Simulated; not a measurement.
# C₉H₂₁In: single points with varied inputs, part 2 of 2

Gaussian basis; the settings change from run to run. Earlier steps stand in the parts before.

### 9 PBE-QIDH/def2-TZVP

This run has charge +1, multiplicity 2, coordinates scaled by 1.25.

in.yaml reads:

```yaml
crystal:
  periodic: [false, false, false]
  atoms:
    - {symbol: C, position_ang: [-2.914292, -1.762217, -0.398499]}
    - {symbol: C, position_ang: [-1.637204, -0.906997, -1.523227]}
    - {symbol: C, position_ang: [-2.468837, 0.395822, -2.634550]}
    - {symbol: In, position_ang: [0.397695, 0.180665, -0.031096]}
    - {symbol: C, position_ang: [-0.136960, 2.131950, 1.823997]}
    - {symbol: C, position_ang: [-1.820034, 2.980929, 1.576586]}
    - {symbol: C, position_ang: [0.015152, 1.397082, 3.576651]}
    - {symbol: C, position_ang: [2.926803, -0.831086, -0.365799]}
    - {symbol: C, position_ang: [3.536035, -0.525169, -2.143332]}
    - {symbol: C, position_ang: [2.957095, -2.687961, 0.053522]}
    - {symbol: H, position_ang: [-3.501533, -0.878872, 0.466422]}
    - {symbol: H, position_ang: [-2.364850, -2.764838, 0.352430]}
    - {symbol: H, position_ang: [-3.928159, -2.323350, -1.136440]}
    - {symbol: H, position_ang: [-1.059489, -1.856427, -2.323204]}
    - {symbol: H, position_ang: [-3.036772, 1.400476, -1.899777]}
    - {symbol: H, position_ang: [-1.592213, 0.975042, -3.510225]}
    - {symbol: H, position_ang: [-3.474987, -0.162837, -3.384835]}
    - {symbol: H, position_ang: [0.854218, 3.065402, 1.668631]}
    - {symbol: H, position_ang: [-1.921841, 3.591147, 0.358078]}
    - {symbol: H, position_ang: [-2.855060, 2.091052, 1.670444]}
    - {symbol: H, position_ang: [-2.036964, 3.943174, 2.532713]}
    - {symbol: H, position_ang: [1.245184, 0.845756, 3.807834]}
    - {symbol: H, position_ang: [-0.183900, 2.359330, 4.536020]}
    - {symbol: H, position_ang: [-0.920670, 0.423547, 3.804304]}
    - {symbol: H, position_ang: [3.751642, -0.169042, 0.502866]}
    - {symbol: H, position_ang: [2.714508, -1.112540, -3.068065]}
    - {symbol: H, position_ang: [3.612097, 0.805496, -2.450915]}
    - {symbol: H, position_ang: [4.788755, -1.054350, -2.337387]}
    - {symbol: H, position_ang: [2.100021, -3.400425, -0.741974]}
    - {symbol: H, position_ang: [4.208418, -3.220886, -0.139594]}
    - {symbol: H, position_ang: [2.611518, -2.938616, 1.353045]}
basis:
  gaussian: {orbitals: def2-TZVP}
total_charge: 1
magnetization: {spin_polarized: true, initial_magnetization: 1}
hamiltonian: {xc: {name: PBE-QIDH}}
output: {forces: true}
```

Run with:

```console
$ dft run in.yaml --threads 11 --pin off --events-out ev --progress --plain --max-ram 120832MiB --backend cuda --devices 0, --max-vram 75GiB
```

Standard output, shortened:

```text
Functional definition: PBE-QIDH
  name "PBE-QIDH"
  cite "Brémond, Sancho-García, Pérez-Jiménez & Adamo, J. Chem. Phys. 141, 031101 (2014) doi:10.1063/1.4890314"
  cite "Perdew, Burke & Ernzerhof, Phys. Rev. Lett. 77, 3865 (1996) doi:10.1103/PhysRevLett.77.3865"
[...]
3410 factors; integrals over basis functions are off by at most 5.0e-4 eV
[...]
mean field -14778.44630799 eV, -543.0978846278 hartree, gradient 6.5e-6 eV, S^2 1.580372; 4 other end points of the search recorded, 0 dependent functions left out
13 core orbitals not correlated: weight in the atoms' cores, before any rotation towards them, 1.000 or more for the frozen orbitals, at most 0.000 for the correlated occupied ones
reference -14778.44633414 eV, -543.0978855891 hartree; 35, 34 occupied and 407, 408 virtual orbitals, 3410 factors
second order -57.84696396 eV of doubles, -0.00000000 eV of singles
[...]
Atom 21 at     1.245184     0.845756     3.807834 Å, force    -4.233385     1.991969    -1.005732 eV/Å
Atom 22 at    -0.183900     2.359330     4.536020 Å, force     0.678436    -3.160729    -3.562740 eV/Å
Atom 23 at    -0.920670     0.423547     3.804304 Å, force     3.212161     3.432400    -0.981451 eV/Å
Atom 24 at     3.751642    -0.169042     0.502866 Å, force    -3.039970    -2.034183    -2.802210 eV/Å
Atom 25 at     2.714508    -1.112540    -3.068065 Å, force     2.773517     1.984850     3.397039 eV/Å
Atom 26 at     3.612097     0.805496    -2.450915 Å, force    -0.331803    -4.613048     1.295791 eV/Å
Atom 27 at     4.788755    -1.054350    -2.337387 Å, force    -4.365777     1.753346     1.002984 eV/Å
Atom 28 at     2.100021    -3.400425    -0.741974 Å, force     2.964734     2.670370     2.691752 eV/Å
Atom 29 at     4.208418    -3.220886    -0.139594 Å, force    -4.254017     2.166735     0.591929 eV/Å
Atom 30 at     2.611518    -2.938616     1.353045 Å, force     1.194292     1.106828    -4.516644 eV/Å
Dipole moment:     0.076217    -0.178167    -0.192363 e Å
```

Wall time 15 s (1 × H100 with 11 threads of AMD EPYC 7R13, shared host); peak host memory 4.2 GiB.

Largest force 4.905 eV/Å, ⟨S²⟩ 1.580. The spin excess of 0.83 shows a contaminated determinant.

### 10 B2GP-PLYP/def2-mTZVPP

Options: atoms shaken by 0.03 Å, the search for lower states set to full.

in.yaml reads:

```yaml
crystal:
  periodic: [false, false, false]
  atoms:
    - {symbol: C, position_ang: [-2.369484, -1.422504, -0.346996]}
    - {symbol: C, position_ang: [-1.344483, -0.736198, -1.205200]}
    - {symbol: C, position_ang: [-1.963418, 0.332824, -2.012281]}
    - {symbol: In, position_ang: [0.294213, 0.174466, -0.051113]}
    - {symbol: C, position_ang: [-0.122978, 1.684346, 1.464317]}
    - {symbol: C, position_ang: [-1.448165, 2.438472, 1.258240]}
    - {symbol: C, position_ang: [0.004891, 1.169266, 2.833586]}
    - {symbol: C, position_ang: [2.373242, -0.657796, -0.259716]}
    - {symbol: C, position_ang: [2.813929, -0.436924, -1.719506]}
    - {symbol: C, position_ang: [2.395922, -2.094630, 0.036923]}
    - {symbol: H, position_ang: [-2.774790, -0.695713, 0.341860]}
    - {symbol: H, position_ang: [-1.910950, -2.197594, 0.297141]}
    - {symbol: H, position_ang: [-3.167713, -1.897903, -0.925948]}
    - {symbol: H, position_ang: [-0.878473, -1.457771, -1.837061]}
    - {symbol: H, position_ang: [-2.477835, 1.130356, -1.516273]}
    - {symbol: H, position_ang: [-1.275117, 0.773268, -2.835752]}
    - {symbol: H, position_ang: [-2.815610, -0.150958, -2.671433]}
    - {symbol: H, position_ang: [0.627666, 2.469602, 1.374034]}
    - {symbol: H, position_ang: [-1.493845, 2.869602, 0.283711]}
    - {symbol: H, position_ang: [-2.268920, 1.637075, 1.330972]}
    - {symbol: H, position_ang: [-1.611453, 3.169767, 2.033446]}
    - {symbol: H, position_ang: [1.013697, 0.690589, 3.060181]}
    - {symbol: H, position_ang: [-0.153614, 1.903030, 3.638597]}
    - {symbol: H, position_ang: [-0.772068, 0.402800, 3.074751]}
    - {symbol: H, position_ang: [2.982348, -0.107374, 0.424367]}
    - {symbol: H, position_ang: [2.185956, -0.918621, -2.502735]}
    - {symbol: H, position_ang: [2.947870, 0.614644, -1.957267]}
    - {symbol: H, position_ang: [3.858132, -0.873051, -1.821935]}
    - {symbol: H, position_ang: [1.658496, -2.708243, -0.652163]}
    - {symbol: H, position_ang: [3.369825, -2.516531, -0.056123]}
    - {symbol: H, position_ang: [2.120366, -2.282871, 1.093797]}
basis:
  gaussian: {orbitals: def2-mTZVPP}
hamiltonian: {xc: {name: B2GP-PLYP}}
scf: {lower_state_search: full}
output: {forces: true}
```

Same command.

Standard output, shortened:

```text
Functional definition: B2GP-PLYP
  name "B2GP-PLYP"
  cite "Karton, Tarnopolsky, Lamère, Schatz & Martin, J. Phys. Chem. A 112, 12868 (2008) doi:10.1021/jp801805p"
  cite "Becke, Phys. Rev. A 38, 3098 (1988) doi:10.1103/PhysRevA.38.3098"
  cite "Lee, Yang & Parr, Phys. Rev. B 37, 785 (1988) doi:10.1103/PhysRevB.37.785"
[...]
3032 factors; integrals over basis functions are off by at most 1.5e-3 eV
[...]
mean field -14811.16860028 eV, -544.3004066897 hartree, gradient 8.1e-6 eV, S^2 0.000000; 0 other end points of the search recorded, 0 dependent functions left out
13 core orbitals not correlated: weight in the atoms' cores, before any rotation towards them, 1.000 or more for the frozen orbitals, at most 0.000 for the correlated occupied ones
reference -14811.16879654 eV, -544.3004139020 hartree; 35, 35 occupied and 264, 264 virtual orbitals, 3032 factors
[...]
Atom 21 at     1.013697     0.690589     3.060181 Å, force    -1.207326     0.538894    -0.374495 eV/Å
Atom 22 at    -0.153614     1.903030     3.638597 Å, force     0.151588     0.258954    -0.384421 eV/Å
Atom 23 at    -0.772068     0.402800     3.074751 Å, force     0.559668     0.257645    -0.291996 eV/Å
Atom 24 at     2.982348    -0.107374     0.424367 Å, force     0.643806     0.361037     0.275718 eV/Å
Atom 25 at     2.185956    -0.918621    -2.502735 Å, force     0.238974     0.310190     0.763830 eV/Å
Atom 26 at     2.947870     0.614644    -1.957267 Å, force    -0.234267     0.171886    -0.141668 eV/Å
Atom 27 at     3.858132    -0.873051    -1.821935 Å, force    -1.072976     0.298853    -0.151477 eV/Å
Atom 28 at     1.658496    -2.708243    -0.652163 Å, force     1.496276     1.125749     1.398418 eV/Å
Atom 29 at     3.369825    -2.516531    -0.056123 Å, force     0.939846    -0.468831    -0.414773 eV/Å
Atom 30 at     2.120366    -2.282871     1.093797 Å, force    -0.122744    -0.130897    -0.526721 eV/Å
Dipole moment:     0.057923     0.071231    -0.017609 e Å
```

It took 3.2 s on 1 × H100 with 11 threads of AMD EPYC 7R13, shared host; peak host memory 2.2 GiB.

Largest force 4.769 eV/Å, dipole 0.45 D.

### 11 The runs in one table

```
                level  charge  multiplicity  geometry  functions  energy (eV)   time
  B97M-V/x2c-TZVPPall       0             1    shaken        633  -169686.274  4.4 s
 r2SCAN0/x2c-TZVPPall       0             1   relaxed        633  -169703.953  2.5 s
   LC-wPBE/def2-TZVPD       0             1   relaxed        578   -14847.847  3.1 s
      B3LYP/def2-SVPD       0             1   relaxed        380   -14844.761  1.7 s
     SVWN5/def2-mTZVP       0             1    shaken        270   -14742.971  1.1 s
   wB97M-V/def2-mTZVP       0             3   relaxed        270   -14843.903   81 s
  rPW86-PBE/def2-SVPD      -1             2   relaxed        380   -14870.618   10 s
   PBE-QIDH/def2-TZVP       1             2    scaled        455   -14797.729   15 s
B2GP-PLYP/def2-mTZVPP       0             1    shaken        312   -14828.275  3.2 s
```

### 12 Results

What follows sums up all 2 parts.

| quantity | value |
| --- | --- |
| runs | 9 |
| quickest | SVWN5/def2-mTZVP, 1.1 s |
| slowest | wB97M-V/def2-mTZVP, 81 s |
| spread of total energies, same state and geometry | 154859.2 eV |

What this shows: Run time spans a factor of 77, from SVWN5/def2-mTZVP to wB97M-V/def2-mTZVP. The jobs differ in tasks and options as well as level. Total energies at one charge and spin differ by 154859 eV between levels, so only differences within one level mean anything. Some of these runs are scalar-relativistic and others not, which shifts the totals of all-electron atoms past neon by eV; core potentials, where a basis has them, take the core out of the total altogether.
